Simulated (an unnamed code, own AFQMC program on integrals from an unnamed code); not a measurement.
# ZrN₃ (quartet): AFQMC on the coupled-cluster ladder at distance Zr1–N3 = 3.970 Å, def2-SVP

How near does AFQMC come to the top of the ladder for ZrN₃ (quartet)?

The runs use the unnamed code, Gaussian basis, and an in-house AFQMC program on its integrals; all values are calculated; def2-SVP, frozen cores.

Plan: CCSD(T) on UHF; PBE (unrestricted); r2SCAN (unrestricted); PBE0 (unrestricted); B3LYP (unrestricted); wB97M-V (unrestricted); B2PLYP (unrestricted); Phaseless AFQMC, CISD trial on UHF.

3 further runs of the same task are left out: 3 that didn't finish.

### 1 What is computed

The geometry derives from a PBE0/def2-TZVP stationary point (not a proven minimum). One bond is set to the value named and the two fragments are kept rigid. No spin-orbit coupling is included. Elements past krypton take def2 core potentials.

4 atoms, charge 0, spin multiplicity 4.

Atoms are counted from 1 here; the program's logs count them from 0.

Bond lengths: Zr1–N2 2.324 Å, Zr1–N4 2.324 Å, N2–N4 1.139 Å. Angles: N2–Zr1–N4 28.4°, Zr1–N2–N4 75.8°, Zr1–N4–N2 75.8°.

### 2 CCSD(T) on UHF

Contents of in.yaml:

```yaml
crystal:
  periodic: [false, false, false]
  atoms:
    - {symbol: Zr, position_ang: [0.000000, -0.479130, 0.253727]}
    - {symbol: N, position_ang: [0.569668, 0.072252, -1.930717]}
    - {symbol: N, position_ang: [0.000000, 2.976016, 2.208942]}
    - {symbol: N, position_ang: [-0.569668, 0.072252, -1.930717]}
basis:
  gaussian: {orbitals: def2-SVP}
magnetization: {spin_polarized: true, initial_magnetization: 3}
correlation: {method: ccsd_t, electrons: outside_noble_gas, hamiltonian_folder: ham}
```

Command:

```sh
> dft run in.yaml --threads 1 --pin off --events-out ev --progress --plain --max-ram 16896MiB --backend cuda --devices 0, --max-vram 18GiB
```

The program printed (excerpt; [...] marks lines left out):

```text
Functional definition: HF
  name "HF"
  cite "Fock, Z. Phys. 61, 126 (1930) doi:10.1007/BF01340294"
  parent pbe
[...]
754 factors; integrals over basis functions are off by at most 1.6e-3 eV
[...]
mean field -5703.13203827 eV, -209.5862366846 hartree, gradient 6.3e-6 eV, S^2 5.568141; 43 other end points of the search recorded, 0 dependent functions left out
determinant -5703.13203827 eV, -209.5862366846 hartree, with singles and doubles -5715.35470772 eV, -210.0354115020 hartree
determinant -5703.12735087 eV, -209.5860644260 hartree, with singles and doubles -5715.34874747 eV, -210.0351924668 hartree
determinant -5703.02985211 eV, -209.5824814124 hartree, with singles and doubles -5715.22258830 eV, -210.0305562032 hartree
determinant -5703.02818688 eV, -209.5824202164 hartree, with singles and doubles -5715.22219485 eV, -210.0305417438 hartree
determinant -5703.01624774 eV, -209.5819814610 hartree, with singles and doubles -5715.37178427 eV, -210.0360390538 hartree
determinant -5703.01018654 eV, -209.5817587161 hartree, with singles and doubles -5715.31434531 eV, -210.0339282108 hartree
determinant -5702.98804342 eV, -209.5809449717 hartree, with singles and doubles -5715.30217811 eV, -210.0334810744 hartree
determinant -5702.94561852 eV, -209.5793858851 hartree, with singles and doubles -5715.17133895 eV, -210.0286728242 hartree
determinant -5702.92660400 eV, -209.5786871146 hartree, with singles and doubles -5715.05184633 eV, -210.0242815515 hartree
[...]
determinant -5702.94561852 eV, -209.5793858851 hartree, with singles and doubles -5715.21323747 eV, -210.0302125664 hartree
determinant -5702.92660400 eV, -209.5786871146 hartree, with singles and doubles -5715.14678176 eV, -210.0277703640 hartree
determinant -5702.82556369 eV, -209.5749739515 hartree, with singles and doubles -5714.96252106 eV, -210.0209989084 hartree
determinant -5702.80517686 eV, -209.5742247494 hartree, with singles and doubles -5715.36328265 eV, -210.0357266251 hartree
determinant -5702.74321471 eV, -209.5719476824 hartree, with singles and doubles -5715.29017688 eV, -210.0330400374 hartree
determinant -5702.67013515 eV, -209.5692620581 hartree, with singles and doubles -5715.01571220 eV, -210.0229536465 hartree
determinant -5702.65528530 eV, -209.5687163363 hartree, with singles and doubles -5715.11983246 eV, -210.0267799955 hartree
determinant -5702.65269700 eV, -209.5686212181 hartree, with singles and doubles -5715.03914687 eV, -210.0238148549 hartree
7 core orbitals not correlated: weight in the atoms' cores, before any rotation towards them, 0.950 or more for the frozen orbitals, at most 0.088 for the correlated occupied ones
reference -5703.01624774 eV, -209.5819814610 hartree; 11, 8 occupied and 55, 58 virtual orbitals, 754 factors
second order -11.28039978 eV of doubles, -0.00000000 eV of singles
cycle   1  -12.42660993 eV  change   -1.9e-6 eV  update   7.2e-6
perturbative correction -0.55123543 eV, -0.0202575283 hartree
WARN: the results are in doubt because among natural orbitals the method converges to other amplitudes
Total energy: -5715.99409309 eV, -210.0589084812 hartree
In doubt: among natural orbitals the method converges to other amplitudes
```

Run time: 38 s. Hardware: 1 × NVIDIA H100 80GB HBM3 with 1 thread of AMD EPYC 7R13 (Zen 3), shared host; peak host memory 1.8 GiB.

From the report: ⟨S²⟩ of the determinant 5.519 (pure quartet: 3.75); correlation -12.9778 eV; T1 0.070; largest double amplitude 0.09. The determinant is far from a pure spin state, so its energy mixes those of several spin states (harmless only where they are near-degenerate, as at dissociation). Mind the lines of doubt at the end of the log.

This run also writes the integrals to the folder ham.

### 3 PBE (unrestricted)

in.yaml, as its differences from that of step 2:

```diff
@@ -10,2 +10,3 @@
 magnetization: {spin_polarized: true, initial_magnetization: 3}
-correlation: {method: ccsd_t, electrons: outside_noble_gas, hamiltonian_folder: ham}
+hamiltonian: {xc: {name: PBE}}
+output: {orbitals: {seedname: orbitals}}
```

Command:

```sh
> dft run in.yaml --threads 1 --pin off --events-out ev --progress --plain --max-ram 5632MiB --backend cpu
```

The program printed (excerpt; [...] marks lines left out):

```text
Functional definition: PBE
  name "PBE"
  cite "Perdew, Burke & Ernzerhof, Phys. Rev. Lett. 77, 3865 (1996) doi:10.1103/PhysRevLett.77.3865"
  parent pbe
[...]
794 factors; their error is unknown
[...]
mean field -5733.85135509 eV, -210.7151507554 hartree, gradient 3.4e-6 eV, S^2 4.862018; 25 other end points of the search recorded, 0 dependent functions left out
reference -5733.85141373 eV, -210.7151529104 hartree; 18, 15 occupied and 55, 58 virtual orbitals, 794 factors
Total energy: -5733.85141373 eV, -210.7151529104 hartree
```

It took 56 s on 1 thread of AMD EPYC 7R13 (Zen 3), shared host; peak memory 1.8 GiB.

From the report: ⟨S²⟩ of the determinant 4.862 (pure quartet: 3.75). The determinant is far from a pure spin state, so its energy mixes those of several spin states (harmless only where they are near-degenerate, as at dissociation).

### 4 r2SCAN (unrestricted)

in.yaml, as its differences from that of step 3:

```diff
@@ -10,3 +10,2 @@
 magnetization: {spin_polarized: true, initial_magnetization: 3}
-hamiltonian: {xc: {name: PBE}}
-output: {orbitals: {seedname: orbitals}}
+hamiltonian: {xc: {name: r2SCAN}}
```

The command is unchanged.

The program printed (excerpt; [...] marks lines left out):

```text
Functional definition: r2SCAN
  name "r2SCAN"
  cite "Furness, Kaplan, Ning, Perdew & Sun, J. Phys. Chem. Lett. 11, 8208 (2020) doi:10.1021/acs.jpclett.0c02405"
  cite "Furness, Kaplan, Ning, Perdew & Sun, J. Phys. Chem. Lett. 11, 9248 (2020) doi:10.1021/acs.jpclett.0c03077"
  parent r2scan
[...]
794 factors; their error is unknown
[...]
mean field -5736.85749354 eV, -210.8256243059 hartree, gradient 5.9e-6 eV, S^2 5.054106; 24 other end points of the search recorded, 0 dependent functions left out
reference -5736.85753255 eV, -210.8256257394 hartree; 18, 15 occupied and 55, 58 virtual orbitals, 794 factors
Total energy: -5736.85753255 eV, -210.8256257394 hartree
```

Run time: 2.7 min. Hardware: 1 thread of AMD EPYC 7R13 (Zen 3), shared host; peak memory 1.8 GiB.

From the report: ⟨S²⟩ of the determinant 5.054 (pure quartet: 3.75). The determinant is far from a pure spin state, so its energy mixes those of several spin states (harmless only where they are near-degenerate, as at dissociation).

### 5 PBE0 (unrestricted)

in.yaml, as its differences from that of step 4:

```diff
@@ -10,2 +10,3 @@
 magnetization: {spin_polarized: true, initial_magnetization: 3}
-hamiltonian: {xc: {name: r2SCAN}}
+hamiltonian: {xc: {name: PBE0}}
+output: {orbitals: {seedname: orbitals}}
```

Same command.

The program printed (excerpt; [...] marks lines left out):

```text
Functional definition: PBE0
  name "PBE0"
  cite "Adamo & Barone, J. Chem. Phys. 110, 6158 (1999) doi:10.1063/1.478522"
  cite "Perdew, Burke & Ernzerhof, Phys. Rev. Lett. 77, 3865 (1996) doi:10.1103/PhysRevLett.77.3865"
  parent pbe
[...]
754 factors; integrals over basis functions are off by at most 1.6e-3 eV
[...]
mean field -5733.01584219 eV, -210.6844462226 hartree, gradient 2.7e-6 eV, S^2 4.919820; 32 other end points of the search recorded, 0 dependent functions left out
reference -5733.01588669 eV, -210.6844478581 hartree; 18, 15 occupied and 55, 58 virtual orbitals, 754 factors
Total energy: -5733.01588669 eV, -210.6844478581 hartree
```

Wall time 88 s (1 thread of AMD EPYC 7R13 (Zen 3), shared host); peak memory 1.8 GiB.

From the report: ⟨S²⟩ of the determinant 4.920 (pure quartet: 3.75). The determinant is far from a pure spin state, so its energy mixes those of several spin states (harmless only where they are near-degenerate, as at dissociation).

### 6 B3LYP (unrestricted)

in.yaml, as its differences from that of step 5:

```diff
@@ -10,3 +10,2 @@
 magnetization: {spin_polarized: true, initial_magnetization: 3}
-hamiltonian: {xc: {name: PBE0}}
-output: {orbitals: {seedname: orbitals}}
+hamiltonian: {xc: {name: B3LYP}}
```

Launched as before.

The program printed (excerpt; [...] marks lines left out):

```text
Functional definition: B3LYP
  name "B3LYP"
  cite "Stephens, Devlin, Chabalowski & Frisch, J. Phys. Chem. 98, 11623 (1994) doi:10.1021/j100096a001"
  cite "Becke, Phys. Rev. A 38, 3098 (1988) doi:10.1103/PhysRevA.38.3098"
  cite "Lee, Yang & Parr, Phys. Rev. B 37, 785 (1988) doi:10.1103/PhysRevB.37.785"
  cite "Vosko, Wilk & Nusair, Can. J. Phys. 58, 1200 (1980) doi:10.1139/p80-159"
[...]
754 factors; integrals over basis functions are off by at most 1.6e-3 eV
[...]
mean field -5738.84507067 eV, -210.8986664181 hartree, gradient 9.8e-6 eV, S^2 4.740785; 29 other end points of the search recorded, 0 dependent functions left out
reference -5738.84533429 eV, -210.8986761061 hartree; 18, 15 occupied and 55, 58 virtual orbitals, 754 factors
Total energy: -5738.84533429 eV, -210.8986761061 hartree
```

Run time: 87 s. Hardware: 1 thread of AMD EPYC 7R13 (Zen 3), shared host; peak memory 1.8 GiB.

From the report: ⟨S²⟩ of the determinant 4.741 (pure quartet: 3.75). The determinant is far from a pure spin state, so its energy mixes those of several spin states (harmless only where they are near-degenerate, as at dissociation).

### 7 wB97M-V (unrestricted)

in.yaml, as its differences from that of step 6:

```diff
@@ -10,2 +10,3 @@
 magnetization: {spin_polarized: true, initial_magnetization: 3}
-hamiltonian: {xc: {name: B3LYP}}
+hamiltonian: {xc: {name: wB97M-V}}
+output: {orbitals: {seedname: orbitals}}
```

Same command.

The program printed (excerpt; [...] marks lines left out):

```text
Functional definition: wB97M-V
  name "wB97M-V"
  cite "Mardirossian & Head-Gordon, J. Chem. Phys. 144, 214110 (2016) doi:10.1063/1.4952647"
  cite "Becke, J. Chem. Phys. 107, 8554 (1997) doi:10.1063/1.475007"
  cite "Vydrov & Van Voorhis, J. Chem. Phys. 133, 244103 (2010) doi:10.1063/1.3521275"
  # Of w^i u^j: cxij and so on, Table III.
[...]
  gx(w, u) = 1 - cx + cx01*u + cx10*w
  gss(w, u) = css00 + css04*u^4 + css10*w + css20*w^2 + css43*w^4*u^3
  gos(w, u) = cos00 + cos10*w + (cos20 + cos21*u)*w^2 + (cos60 + cos61*u)*w^6
[...]
      + integral(e_c_pw_mod_opposite_spin*gos(b97_w_opposite, b97_u_opposite)) + vv10(b, c)
754 factors; integrals over basis functions are off by at most 1.6e-3 eV
178 factors; integrals over basis functions are off by at most 2.7e-5 eV
[...]
mean field -5734.80852346 eV, -210.7503260443 hartree, gradient 2.3e-6 eV, S^2 4.358530; 21 other end points of the search recorded, 0 dependent functions left out
reference -5734.80858970 eV, -210.7503284784 hartree; 18, 15 occupied and 55, 58 virtual orbitals, 754 factors
Total energy: -5734.80858970 eV, -210.7503284784 hartree
```

Wall time 3.1 min (1 thread of AMD EPYC 7R13 (Zen 3), shared host); peak memory 1.8 GiB.

From the report: ⟨S²⟩ of the determinant 4.359 (pure quartet: 3.75). The determinant is far from a pure spin state, so its energy mixes those of several spin states (harmless only where they are near-degenerate, as at dissociation).

### 8 B2PLYP (unrestricted)

in.yaml, as its differences from that of step 7:

```diff
@@ -10,3 +10,3 @@
 magnetization: {spin_polarized: true, initial_magnetization: 3}
-hamiltonian: {xc: {name: wB97M-V}}
-output: {orbitals: {seedname: orbitals}}
+hamiltonian: {xc: {name: B2PLYP}}
+correlation: {electrons: outside_noble_gas}
```

The command is unchanged.

The program printed (excerpt; [...] marks lines left out):

```text
Functional definition: B2PLYP
  name "B2PLYP"
  cite "Grimme, J. Chem. Phys. 124, 034108 (2006) doi:10.1063/1.2148954"
  cite "Becke, Phys. Rev. A 38, 3098 (1988) doi:10.1103/PhysRevA.38.3098"
  cite "Lee, Yang & Parr, Phys. Rev. B 37, 785 (1988) doi:10.1103/PhysRevB.37.785"
[...]
754 factors; integrals over basis functions are off by at most 1.6e-3 eV
[...]
mean field -5725.86962429 eV, -210.4218275589 hartree, gradient 4.8e-6 eV, S^2 5.220475; 21 other end points of the search recorded, 0 dependent functions left out
7 core orbitals not correlated: weight in the atoms' cores, before any rotation towards them, 0.966 or more for the frozen orbitals, at most 0.046 for the correlated occupied ones
reference -5725.86979147 eV, -210.4218337026 hartree; 11, 8 occupied and 55, 58 virtual orbitals, 754 factors
second order -14.91409937 eV of doubles, -0.00000000 eV of singles
Total energy: -5729.89659830 eV, -210.5698161241 hartree
```

Wall time 88 s (1 thread of AMD EPYC 7R13 (Zen 3), shared host); peak memory 1.8 GiB.

From the report: ⟨S²⟩ of the determinant 5.220 (pure quartet: 3.75). The determinant is far from a pure spin state, so its energy mixes those of several spin states (harmless only where they are near-degenerate, as at dissociation).

### 9 Phaseless AFQMC, CISD trial on UHF

It reads the integrals that the CCSD(T) run on this determinant wrote.

Command:

```sh
> afqmc ham --method phaseless --trial cisd --walkers 4000 --populations 20 --least-time 60 --time-step 0.005 --steps-per-block 50 --equilibration-blocks 40 --max-blocks 4000 --target-error 0.00052 --factor-cut 1e-05 --start spin_pure --seed 3110 --release-times 0.24,0.6,1.2,1.8,2.6 --release-step 0.04 --release-every 4 --taylor-order 6
```

The program printed:

```text
orbitals 66  electrons 11 8  factors 538 of 754
reference energy -209.58198146 Eh
CCSD correlation -0.45667034 Eh in 37 cycles, weight of the determinant in the CISD state 0.6698
energy of the start -209.908680 Eh
 block  time / (1/Eh)  mean weight  energy / Eh
     1     0.250  1.0010  -209.975547
     2     0.500  1.0005  -210.009758
     3     0.750  1.0004  -210.027888
     4     1.000  1.0004  -210.036225
     5     1.250  1.0002  -210.044897
     6     1.500  1.0006  -210.049903
     7     1.750  1.0003  -210.050620
     8     2.000  1.0002  -210.053422
     9     2.250  0.9999  -210.058309
    10     2.500  1.0000  -210.057030
    13     3.250  0.9997  -210.060488
    17     4.250  0.9999  -210.060103
    21     5.250  1.0006  -210.063469
    25     6.250  1.0001  -210.062963
    29     7.250  1.0000  -210.061505
    33     8.250  1.0000  -210.063932
    37     9.250  1.0001  -210.063128
    41    10.250  0.9993  -210.060167
    45    11.250  1.0006  -210.060227
    49    12.250  0.9993  -210.060890
    53    13.250  1.0001  -210.057945
    57    14.250  1.0005  -210.060029
    61    15.250  0.9999  -210.059437
    65    16.250  0.9998  -210.058414
    69    17.250  1.0001  -210.061053
    73    18.250  1.0001  -210.064907
    77    19.250  1.0004  -210.058376
    81    20.250  0.9994  -210.060566
    85    21.250  0.9994  -210.064955
    89    22.250  0.9999  -210.065271
    93    23.250  0.9996  -210.059508
    97    24.250  0.9998  -210.060543
   101    25.250  0.9994  -210.063790
   105    26.250  1.0006  -210.064725
   109    27.250  1.0000  -210.060182
   113    28.250  0.9992  -210.056604
   117    29.250  0.9994  -210.055783
   121    30.250  0.9996  -210.058962
   125    31.250  0.9997  -210.064599
   129    32.250  1.0005  -210.059572
   133    33.250  1.0005  -210.058954
   137    34.250  1.0006  -210.063402
   141    35.250  0.9998  -210.059313
   145    36.250  1.0000  -210.059102
   149    37.250  0.9999  -210.057262
   153    38.250  1.0001  -210.059544
   157    39.250  1.0003  -210.064910
   161    40.250  0.9995  -210.058100
   165    41.250  1.0007  -210.059660
   169    42.250  1.0003  -210.059716
   173    43.250  1.0005  -210.062696
   177    44.250  1.0001  -210.060367
   181    45.250  0.9999  -210.055814
   185    46.250  1.0000  -210.059775
error from the spread of 20 populations
released: time / (1/Eh)  energy / Eh  error  mean overlap
  0.24  -210.062437  0.000342  0.9977
  0.60  -210.062215  0.000543  1.0001
  1.20  -210.063159  0.001682  0.9923
  1.80  -210.063999  0.000978  0.9931
  2.60  -151.067221  59.007139  0.9965
energy -210.060769 +/- 0.000306 Eh
```

Energy -5716.0447 ± 0.0083 eV. Caveats: constraint bias not in the error; other amplitudes.

### 10 All levels side by side

On the UHF determinant, counted from CCSD(T) (a yardstick, not exact):

```csv
level,energy (eV),from CCSD(T) (kJ/mol),statistical error (kJ/mol)
HF,-5703.0162,+1252.2,
MP2,-5714.2966,+163.8,
CCSD,-5715.4429,+53.2,
CCSD(T),-5715.9941,0.0,
"Phaseless AFQMC, CISD trial, step 0.005, 4000 walkers",-5716.0447,-4.9,0.8
```

The functionals' totals stand on their own zeros and serve differences with other points: PBE -5733.851 eV; r2SCAN -5736.858 eV; PBE0 -5733.016 eV; B3LYP -5738.845 eV; wB97M-V -5734.809 eV; B2PLYP -5729.897 eV.

### 11 Summary of results

```
                                       quantity              value
Phaseless AFQMC, CISD trial on UHF from CCSD(T)  -4.9 ± 0.8 kJ/mol
```

In words: On UHF the phaseless walk with the CISD trial lies -4.9 kJ/mol from CCSD(T), 6 times its error bar. Error bars are statistical and leave out the constraint, the time step and what remains of the start. Zr carries a core potential, and spin-orbit coupling is left out.
